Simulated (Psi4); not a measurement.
# HF/3-21G run of CSeO (carbonyl selenide)

Aim: the vertical ionisation energy of CSeO (carbonyl selenide) at HF/3-21G, from 2 runs. 

Program for the calculation: Psi4 1.11.

**The experiment to reproduce.**

From NIST CCCBDB, for the gas: dipole moment 0.75 D.

How close the calculation comes is told below.

## 1. Starting point

CSeO: 3 atoms, total charge 0, spin state singlet. SMILES: `O=C=[Se]`. The coordinates come from a PBE0-D4/def2-TZVP relaxation.

Bond lengths: O1–C2 1.149 Å, C2–Se3 1.707 Å. Angles: O1–C2–Se3 180.0°.

## 2. Energy and gradient at HF/3-21G

input.inp reads:

```
memory 2200 MB

molecule {
  0 1
  O     -0.819960     0.994920    -0.346520
  C     -0.114120     0.138480    -0.048230
  Se     0.934090    -1.133390     0.394750
  units angstrom
  symmetry c1
}

set {
  reference rhf
  puream true
  e_convergence 1e-09
  d_convergence 1e-08
  scf_type pk
}

E, wfn = gradient('scf/3-21G', return_wfn=True)
oeprop(wfn, 'MAYER_INDICES', 'MULLIKEN_CHARGES', 'WIBERG_LOWDIN_INDICES', title='SCF')
print_variables()
```

On the command line:

```console
$ psi4 -i input.inp -o input.out -n 1
```

input.out (excerpt; [...] marks lines left out):

```text
[...]
  Running in c1 symmetry.
[...]
  Nuclear repulsion =  135.757233553286994
[...]
  Multiplicity = 1
[...]
  Nalpha       = 24
  Nbeta        = 24
[...]
    Number of basis functions: 40
[...]
   @RHF iter   1: -2500.26934892225472   -2.85322e+00   1.91829e-02 ADIIS/DIIS
[...]
   @RHF iter  11: -2500.58306794453256   -3.63798e-12   4.61248e-09 DIIS
[...]
    Orbital Energies [Eh]
    ---------------------
    Doubly Occupied:
       1A   -457.980026     2A    -60.396669     3A    -53.900826
       4A    -53.898765     5A    -53.898765     6A    -20.592557
       7A    -11.395609     8A     -8.884007     9A     -6.594812
      10A     -6.582714    11A     -6.582714    12A     -2.567271
      13A     -2.560775    14A     -2.560775    15A     -2.547953
      16A     -2.547953    17A     -1.548650    18A     -1.034763
      19A     -0.774406    20A     -0.668582    21A     -0.668582
      22A     -0.600662    23A     -0.375305    24A     -0.375305
[...]
  @RHF Final Energy: -2500.58306794453256
   => Energetics <=
    Nuclear Repulsion Energy =            135.7572335532869943
    One-Electron Energy =               -3753.6037169605460804
    Two-Electron Energy =                1117.2634154627269254
    Total Energy =                      -2500.5830679445325586
[...]
 Multipole Moments:
 ------------------------------------------------------------------------------------
     Multipole            Electronic (a.u.)      Nuclear  (a.u.)        Total (a.u.)
 ------------------------------------------------------------------------------------
 L = 1.  Multiply by 2.5417464519 to convert [e a0] to [Debye]
 Dipole X            :         -0.0000186            0.0000204            0.0000018
 Dipole Y            :         -0.0000031            0.0000033            0.0000003
 Dipole Z            :         -6.9909114            6.9137847           -0.0771268
 Magnitude           :                                                    0.0771268
[...]
  -Total Gradient:
     Atom            X                  Y                   Z
    ------   -----------------  -----------------  -----------------
       1       -0.000000327988    -0.000000053684     0.016922839638
       2        0.000000400122     0.000000065491    -0.053277539573
       3       -0.000000072134    -0.000000011807     0.036354699669
[...]
  Mulliken Charges: (a.u.)
   Center  Symbol    Alpha    Beta     Spin     Total
       1     O     4.24107  4.24107  0.00000 -0.48214
       2     C     2.90709  2.90709  0.00000  0.18582
       3    SE    16.85184 16.85184  0.00000  0.29632
   Total alpha = 24.00000, Total beta = 24.00000, Total charge =  0.00000
  Mayer Bond Indices:
[...]
```

Run time: 3.9 s. Hardware: 1 thread of AMD EPYC 7R43 (Zen 3), shared host; peak memory 0.19 GiB.

## 3. The doublet cation

input.json reads:

```json
{
 "schema_name": "qcschema_input",
 "schema_version": 1,
 "molecule": {
  "schema_name": "qcschema_molecule",
  "schema_version": 2,
  "symbols": ["O", "C", "Se"],
  "geometry": [-1.54949983, 1.88012632, -0.6548279, -0.21565555, 0.26168927, -0.09114149, 1.76517428, -2.14179669, 0.74596939],
  "molecular_charge": 1,
  "molecular_multiplicity": 2,
  "fix_symmetry": "c1"
 },
 "driver": "gradient",
 "model": {
  "method": "scf",
  "basis": "3-21G"
 },
 "keywords": {
  "reference": "uhf",
  "puream": true,
  "e_convergence": 1e-09,
  "d_convergence": 1e-08,
  "scf_type": "pk",
  "maxiter": 100
 }
}
```

On the command line:

```console
$ psi4 --qcschema input.json -n 1 --memory 2200MB
```

stdout (excerpt; [...] marks lines left out):

```text
[...]
  Running in c1 symmetry.
[...]
  Nuclear repulsion =  135.757233535080303
[...]
  Multiplicity = 2
[...]
  Nalpha       = 24
  Nbeta        = 23
[...]
    Number of basis functions: 40
[...]
   @UHF iter   1: -2499.99557619822554   -2.57945e+00   1.71191e-02 ADIIS/DIIS
[...]
   @UHF iter  19: -2500.23864220177666   -2.27374e-12   4.47530e-09 DIIS
[...]
   @S^2 Observed:                8.769872092E-01
[...]
  @UHF Final Energy: -2500.23864220177666
   => Energetics <=
    Nuclear Repulsion Energy =            135.7572335350803030
    One-Electron Energy =               -3738.4702113290404668
    Two-Electron Energy =                1102.4743355921839338
    Total Energy =                      -2500.2386422017762015
  UHF NO Occupations:
  HONO-2 :   22  A 1.9958968
  HONO-1 :   23  A 1.9408936
[...]
 Multipole Moments:
 ------------------------------------------------------------------------------------
     Multipole            Electronic (a.u.)      Nuclear  (a.u.)        Total (a.u.)
 ------------------------------------------------------------------------------------
 L = 1.  Multiply by 2.5417464519 to convert [e a0] to [Debye]
 Dipole X            :         -0.0000179            0.0000204            0.0000024
 Dipole Y            :         -0.0000029            0.0000033            0.0000004
 Dipole Z            :         -6.7189930            6.9137847            0.1947917
 Magnitude           :                                                    0.1947917
[...]
  -Total Gradient:
     Atom            X                  Y                   Z
    ------   -----------------  -----------------  -----------------
       1       -0.000000266507    -0.000000025873     0.031050324709
       2        0.000000143364    -0.000000006226    -0.105172400471
       3        0.000000123143     0.000000032100     0.074122075622
[...]
```

The result, in JSON:

```text
{
 "driver": "gradient",
 "model": {
  "method": "scf",
  "basis": "3-21G"
 },
 "success": true,
 "return_result": [-2.6650738713325625e-07, -2.587315613808255e-08, 0.031050324708735477, 1.4336414599341838e-07, -6.226431810910904e-09, -0.10517240047136334, 1.2314324065469207e-07, 3.209958795192269e-08, 0.07412207562177284],
 "properties": {
  "calcinfo_nbasis": 40,
  "calcinfo_nmo": 40,
  "calcinfo_nalpha": 24,
  "calcinfo_nbeta": 23,
  "calcinfo_natom": 3,
  "nuclear_repulsion_energy": 135.7572335350803,
  "return_energy": -2500.2386422017767,
  "return_gradient": [-2.6650738713325625e-07, -2.587315613808255e-08, 0.031050324708735477, 1.4336414599341838e-07, -6.226431810910904e-09, -0.10517240047136334, 1.2314324065469207e-07, 3.209958795192269e-08, 0.07412207562177284],
  "scf_one_electron_energy": -3738.4702113290405,
  "scf_two_electron_energy": 1102.474335592184,
  "scf_dipole_moment": [2.4312366970845e-06, 4.2930127886965216e-07, 0.19479168312204997],
  "scf_total_energy": -2500.2386422017767,
  "scf_total_gradient": [-2.6650738713325625e-07, -2.587315613808255e-08, 0.031050324708735477, 1.4336414599341838e-07, -6.226431810910904e-09, -0.10517240047136334, 1.2314324065469207e-07, 3.209958795192269e-08, 0.07412207562177284],
  "scf_iterations": 19
 }
}
```

It took 4.8 s on 1 thread of AMD EPYC 7R43 (Zen 3), shared host; peak memory 0.19 GiB.

## 4. What came out

Level: HF/3-21G.

| quantity | value |
| --- | --- |
| singlet CSeO: total energy | -2500.58307 Eh |
| singlet CSeO: dipole moment | 0.20 D |
| singlet CSeO: HOMO energy | -10.21 eV |
| singlet CSeO: LUMO energy | 3.17 eV |
| singlet CSeO: HOMO–LUMO gap | 13.38 eV |
| singlet CSeO: largest force on an atom | 2.740 eV/Å |
| doublet cation: total energy | -2500.23864 Eh |
| doublet cation: HOMO energy (highest over α and β) | -17.59 eV |
| doublet cation: LUMO energy (lowest over α and β) | -8.51 eV |
| doublet cation: ⟨S²⟩ | 0.877 |
| doublet cation: largest force on an atom | 5.408 eV/Å |
| vertical ionisation energy (to the doublet cation) | 9.372 eV |

The vertical ionisation energy comes to 9.37 eV (904 kJ/mol). The largest force (singlet CSeO) is 2.74 eV/Å: the shape isn't a stationary point for this species at this level. −ε(HOMO) before ionisation, 10.21 eV, is 0.84 eV above this ionisation energy. Mulliken charges (singlet CSeO) run from -0.48 on O1 to +0.30 on Se3; they depend strongly on the basis. At HF/3-21G: The measured dipole moment is 0.75 D (NIST CCCBDB); the computed value is 0.55 D (74 %) too low. ⟨S²⟩ (doublet cation) is 0.88 where a pure doublet has 0.75: the reference is spin-contaminated.
